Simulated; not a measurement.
# Ta2O5: energy landscapes, part 2 of 2

This session takes Ta2O5 and sets out to compute the harmonic modes and freeze in mode 1 at growing amplitude.

DFT r2SCAN, scalar-relativistic, plane waves, PAW. The steps go on from the part before.

## Step 9: x = 0.350 Å

Contents of input.yaml:

```yaml
crystal:
  lattice:
    - [3.0140615553, -2.564649716, 0.0080547645]
    - [3.0140615553, 2.564649716, 0.0080547645]
    - [-2.7406136253, 0.0, 5.0749196123]
  atoms:
    - { symbol: Ta, position: [0.2149836395, 0.1696560749, 0.292372765] }
    - { symbol: Ta, position: [0.8635871929, 0.7583562725, 0.7048216338] }
    - { symbol: O, position: [0.6426207853, 0.1751311393, 0.6308142432] }
    - { symbol: O, position: [0.2299222374, 0.134032057, 0.9680874983] }
    - { symbol: O, position: [0.2580292876, 0.70437749, 0.5488730618] }
    - { symbol: O, position: [0.9063835594, 0.757062723, 0.0487836733] }
    - { symbol: O, position: [0.7415361729, 0.3764491183, 0.3351727302] }
basis:
  ecutwfc: 500
kpoints:
  mp_grid: { grid: [6, 6, 6] }
hamiltonian:
  xc: r2scan
scf:
  occupations: { method: gaussian, width: 0.05 }
output:
  forces: true
  stress: true
  eigenvalues: true
```

Run with:

```console
$ dft run input.yaml --threads 2 --pin off --max-ram 5120MiB --backend cpu --events-out ev --progress --plain --runs-dir out
```

Output, shortened:

```text
Warning: RAYON_NUM_THREADS=2 ignored (pool sized by the plan → 2); use --threads N
[...]
Pseudopotentials: kind: paw
Pseudopotential: Ta, paw, valence charge 13, recommended cutoff 500 eV (meta_gga), Ta.paw
Pseudopotential: O, paw, valence charge 6, recommended cutoff 500 eV (meta_gga), O.paw
Functional definition: r2SCAN
[...]
Crystal: 7 atoms, lattice volume = 78.572 Å³
Basis set: ecut = 500 eV, 1979 PW (Γ), exchange–correlation on 120×120×180 points (64 copies of the dense FFT grid, shifted against one another)
Bands: 35, of which v1, the nominal top of the filled ones, is band 28 counted from 1 (27 counted from 0)
Symmetry: 1 space group operations
Space group: P1 (ITA 1), of the structure as read, at distance tolerance 4.3e-5 Å
k-points: 112 of 216 (time reversal used)
[...]
SCF iter   1: F=—  HF=-22737.094283 eV  |F-HF|=—  |Δ(HF+E_count)|=         —  Δρ=1.51e-2  dr2=2.02e-1  dr2_τ=5.16e-1  ethr=1.77e-3  ⟨swp⟩=6.0  Hψ=16370  notcnv=0
[...]
SCF iter   9: F=-22737.216812 eV  HF=-22737.216812 eV  |F-HF|=1.09e-9  |Δ(HF+E_count)|=   1.02e-8  Δρ=3.55e-6  dr2=8.04e-9  dr2_τ=1.27e-9  ethr=1.79e-10  ⟨swp⟩=5.0  Hψ=13931  notcnv=0
[...]
SCF converged after 9 iterations
Free energy (F): -22737.216812 eV
[...]
E sigma→0 (E₀):  -22737.216812 eV
Fermi energy:    11.812654 eV
[...]
--- Forces (eV/Å), atoms counted from 1 ---
  atom   1  Ta     0.16075297     0.11760448    -0.42868464
  atom   2  Ta    -0.83145784     0.33432277     0.59093136
  atom   3  O     -0.14420027     0.46717516    -0.37483341
  atom   4  O     -0.12468997     0.07050908    -0.34253477
  atom   5  O      0.56402526    -1.01367308    -0.36418868
  atom   6  O      0.12564065     0.01664546     0.44387940
  atom   7  O      0.24990937     0.00745741     0.47542120
[...]
--- Stress (GPa, compression-positive) ---
        3.186716       4.396004      -2.063860
        4.396013       4.166876      -0.674586
       -2.063861      -0.674551       2.059608
  P = ⅓ Tr σ = 3.1377 GPa (31.377 kbar)
--- Band table (eV; the first three rows and the last of 112) ---
[...]
```

It took 16 s on 2 threads of Intel Xeon 6975P-C (Granite Rapids), shared host; peak memory 0.68 GiB.

## Step 10: Point x = 0.250 Å

Contents of input.yaml:

```yaml
crystal:
  lattice:
    - [3.0140615553, -2.564649716, 0.0080547645]
    - [3.0140615553, 2.564649716, 0.0080547645]
    - [-2.7406136253, 0.0, 5.0749196123]
  atoms:
    - { symbol: Ta, position: [0.2187922235, 0.1649070366, 0.2927735652] }
    - { symbol: Ta, position: [0.8588381546, 0.7621648565, 0.705222434] }
    - { symbol: O, position: [0.6398965133, 0.187035809, 0.635673247] }
    - { symbol: O, position: [0.2317815288, 0.1282583975, 0.9656773309] }
    - { symbol: O, position: [0.263399748, 0.7097479504, 0.5349093298] }
    - { symbol: O, position: [0.9006098999, 0.7589220144, 0.0463735059] }
    - { symbol: O, position: [0.7534408426, 0.3737248463, 0.340031734] }
basis:
  ecutwfc: 500
kpoints:
  mp_grid: { grid: [6, 6, 6] }
hamiltonian:
  xc: r2scan
scf:
  occupations: { method: gaussian, width: 0.05 }
output:
  forces: true
  stress: true
  eigenvalues: true
```

Run with:

```console
$ dft run input.yaml --threads 2 --pin off --max-ram 5120MiB --backend cpu --events-out ev --progress --plain --runs-dir out
```

Output, shortened:

```text
[...]
SCF converged after 8 iterations
Free energy (F): -22737.275282 eV
[...]
E sigma→0 (E₀):  -22737.275282 eV
Fermi energy:    11.740878 eV
[...]
--- Forces (eV/Å), atoms counted from 1 ---
  atom   1  Ta     0.11965109     0.08277824    -0.22857017
  atom   2  Ta    -0.34355199     0.13667851     0.28179916
  atom   3  O     -0.09602860     0.19374978    -0.20227550
  atom   4  O     -0.06498672     0.02738234    -0.18872701
  atom   5  O      0.19098003    -0.47508430    -0.13265370
  atom   6  O      0.06548893     0.00567423     0.22857385
  atom   7  O      0.12837374     0.02894450     0.24186081
[...]
--- Stress (GPa, compression-positive) ---
        1.483800       3.774960      -1.111190
        3.774975       1.995446      -0.911094
       -1.111200      -0.911063       1.005174
  P = ⅓ Tr σ = 1.4948 GPa (14.948 kbar)
--- Band table (eV; the first three rows and the last of 112) ---
[...]
```

Run time: 14 s. Hardware: 2 threads of Intel Xeon 6975P-C (Granite Rapids), shared host; peak memory 0.67 GiB.

## Step 11: x = 0.150 Å

Contents of input.yaml:

```yaml
crystal:
  lattice:
    - [3.0140615553, -2.564649716, 0.0080547645]
    - [3.0140615553, 2.564649716, 0.0080547645]
    - [-2.7406136253, 0.0, 5.0749196123]
  atoms:
    - { symbol: Ta, position: [0.2226008075, 0.1601579984, 0.2931743654] }
    - { symbol: Ta, position: [0.8540891164, 0.7659734405, 0.7056232342] }
    - { symbol: O, position: [0.6371722414, 0.1989404787, 0.6405322508] }
    - { symbol: O, position: [0.2336408201, 0.122484738, 0.9632671636] }
    - { symbol: O, position: [0.2687702083, 0.7151184107, 0.5209455979] }
    - { symbol: O, position: [0.8948362404, 0.7607813057, 0.0439633386] }
    - { symbol: O, position: [0.7653455123, 0.3710005744, 0.3448907378] }
basis:
  ecutwfc: 500
kpoints:
  mp_grid: { grid: [6, 6, 6] }
hamiltonian:
  xc: r2scan
scf:
  occupations: { method: gaussian, width: 0.05 }
output:
  forces: true
  stress: true
  eigenvalues: true
  write_density: true
  write_potential: true
  elf: true
  volumetric_format: npy
```

Run with:

```console
$ dft run input.yaml --threads 2 --pin off --max-ram 5120MiB --backend cpu --events-out ev --progress --plain --runs-dir out
```

Output, shortened:

```text
[...]
SCF converged after 8 iterations
Free energy (F): -22737.291892 eV
[...]
E sigma→0 (E₀):  -22737.291892 eV
Fermi energy:    11.717691 eV
[...]
--- Forces (eV/Å), atoms counted from 1 ---
  atom   1  Ta     0.05746536     0.04000605    -0.08702460
  atom   2  Ta    -0.09991686     0.03829025     0.09611338
  atom   3  O     -0.04083336     0.05355907    -0.07718581
  atom   4  O     -0.02388410     0.00713270    -0.07183964
  atom   5  O      0.03686391    -0.16077025    -0.02729312
  atom   6  O      0.02417834     0.00125401     0.08188925
  atom   7  O      0.04609209     0.02067492     0.08535151
[...]
--- Stress (GPa, compression-positive) ---
        0.497746       2.526394      -0.414281
        2.526396       0.687532      -0.721682
       -0.414295      -0.721658       0.345943
  P = ⅓ Tr σ = 0.5104 GPa (5.104 kbar)
--- Band table (eV; the first three rows and the last of 112) ---
[...]
```

Run time: 21 s. Hardware: 2 threads of Intel Xeon 6975P-C (Granite Rapids), shared host; peak memory 0.69 GiB.

Density in a lattice plane of the grid's cell (edges 3.96 and 5.77 Å, at 0.234 of the third edge), which holds Ta and O.

Ten even steps from ' ' (0.03 e/Å³) to '@' (7.02 e/Å³):
```
==%%@@##--..                  ..
==****--..                    ..
::::::..                      ..
                                
                                
                                
                        ....    
                    ..--==--::  
                  ..==##%%**::  
                ..::**@@@@++::  
    ........    ..--++**++::..  
  ::--++==--..  ....::::..      
::==******==::                  
==**++++**==..                ..
==******++::                  ::
--++++==::..                  ..
..::::::..                      
  ........                      
..::====--..                    
::**@@%%==..                  ..
```
Columns run along the first of these edges and rows up along the second, over one cell in 16 and 20 even steps from the bottom left corner. Atoms in the plane (fractional): Ta at (0.16, 0.29), O at (0.12, 0.96), O at (0.72, 0.52).

ELF in the same plane.

Values, 12 rows by 8 columns:
```
0.77 0.64 0.85 0.44 0.03 0.06 0.12 0.62
0.77 0.79 0.60 0.09 0.01 0.03 0.08 0.45
0.13 0.14 0.04 0.02 0.02 0.07 0.11 0.09
0.15 0.02 0.03 0.04 0.11 0.47 0.68 0.56
0.40 0.05 0.06 0.06 0.41 0.79 0.74 0.81
0.23 0.08 0.16 0.09 0.68 0.69 0.53 0.82
0.11 0.71 0.75 0.35 0.65 0.83 0.83 0.57
0.68 0.40 0.52 0.53 0.33 0.58 0.39 0.10
0.77 0.34 0.70 0.25 0.07 0.07 0.07 0.18
0.53 0.55 0.30 0.17 0.04 0.10 0.25 0.13
0.36 0.66 0.77 0.57 0.04 0.19 0.27 0.11
0.78 0.48 0.81 0.62 0.03 0.14 0.12 0.39
```
Columns run along the first of these edges and rows up along the second, over one cell in 8 and 12 even steps from the bottom left corner. Atoms in the plane (fractional): Ta at (0.16, 0.29), O at (0.12, 0.96), O at (0.72, 0.52).

Both are smooth fields of the valence electrons: close to the nuclei they are not physical.

The highest ELF values outside the cores: 0.88 beside O, off the lines to its neighbours, 0.6 Å from O; 0.86 in the shell around O, 0.7 Å from O.

## Step 12: Point x = 0.050 Å

Contents of input.yaml:

```yaml
crystal:
  lattice:
    - [3.0140615553, -2.564649716, 0.0080547645]
    - [3.0140615553, 2.564649716, 0.0080547645]
    - [-2.7406136253, 0.0, 5.0749196123]
  atoms:
    - { symbol: Ta, position: [0.2264093915, 0.1554089601, 0.2935751655] }
    - { symbol: Ta, position: [0.8493400781, 0.7697820245, 0.7060240343] }
    - { symbol: O, position: [0.6344479695, 0.2108451484, 0.6453912546] }
    - { symbol: O, position: [0.2355001115, 0.1167110785, 0.9608569962] }
    - { symbol: O, position: [0.2741406686, 0.720488871, 0.506981866] }
    - { symbol: O, position: [0.8890625809, 0.7626405971, 0.0415531712] }
    - { symbol: O, position: [0.777250182, 0.3682763025, 0.3497497416] }
basis:
  ecutwfc: 500
kpoints:
  mp_grid: { grid: [6, 6, 6] }
hamiltonian:
  xc: r2scan
scf:
  occupations: { method: gaussian, width: 0.05 }
output:
  forces: true
  stress: true
  eigenvalues: true
```

Run with:

```console
$ dft run input.yaml --threads 2 --pin off --max-ram 5120MiB --backend cpu --events-out ev --progress --plain --runs-dir out
```

Output, shortened:

```text
[...]
SCF converged after 8 iterations
Free energy (F): -22737.293752 eV
[...]
E sigma→0 (E₀):  -22737.293752 eV
Fermi energy:    11.739652 eV
[...]
--- Forces (eV/Å), atoms counted from 1 ---
  atom   1  Ta     0.00834351     0.00728731    -0.01098990
  atom   2  Ta    -0.00851786     0.00170758     0.01051785
  atom   3  O     -0.00497185     0.00393262    -0.00946112
  atom   4  O     -0.00301605     0.00043692    -0.00756810
  atom   5  O      0.00021798    -0.01671706    -0.00029991
  atom   6  O      0.00315945    -0.00026264     0.00853509
  atom   7  O      0.00476231     0.00379352     0.00927506
[...]
--- Stress (GPa, compression-positive) ---
        0.049607       0.886761      -0.044265
        0.886760       0.076727      -0.269705
       -0.044278      -0.269695       0.029149
  P = ⅓ Tr σ = 0.0518 GPa (0.518 kbar)
--- Band table (eV; the first three rows and the last of 112) ---
[...]
```

Run time: 16 s. Hardware: 2 threads of Intel Xeon 6975P-C (Granite Rapids), shared host; peak memory 0.67 GiB.

## Step 13: The scan collected

All points in order; energies are free energies above the reference cell:

| x (Å) | ΔE (meV/cell) | force along the mode (eV/Å) | pressure (GPa) | gap on the mesh (eV) |
| --- | --- | --- | --- | --- |
| -0.400 | 134.6 | 1.407 | 4.3 | 3.09 |
| -0.200 | 6.9 | 0.155 | 0.9 | 2.82 |
| 0.000 | 0.0 | 0.000 | 0.0 | 2.87 |
| 0.050 | -0.1 | 0.001 | 0.1 | 2.83 |
| 0.100 | 0.1 | -0.013 | 0.2 | 2.80 |
| 0.150 | 1.8 | -0.060 | 0.5 | 2.80 |
| 0.250 | 18.4 | -0.318 | 1.5 | 2.87 |
| 0.300 | 40.1 | -0.567 | 2.2 | 2.94 |
| 0.350 | 76.9 | -0.923 | 3.1 | 3.04 |

Not run, since symmetry makes them alike: 0.400 repeats -0.400, -0.300 repeats 0.300, 0.200 repeats -0.200, -0.100 repeats 0.100. Energy, pressure and gap are the same there.

## Step 14: Outcome

What follows sums up all 2 parts.

| quantity | value |
| --- | --- |
| modes | 21 from 21i to 779 cm⁻¹ |
| harmonic wavenumber of the mode (freezing in a mode) | 21i cm⁻¹ |
| the same from the force at an amplitude of 0.050 Å (freezing in a mode) | 12i cm⁻¹ |

In words: 1 mode is unstable at this geometry, the strongest at 21i cm⁻¹. Freezing in a mode: the force at the smallest amplitude gives 12i cm⁻¹ against 21i cm⁻¹ from the phonon run; the difference shows that the curve is already anharmonic at that amplitude. The gap on the mesh stays between 2.80 and 3.09 eV. Spin-orbit coupling is left out, which matters for the bands of Ta.
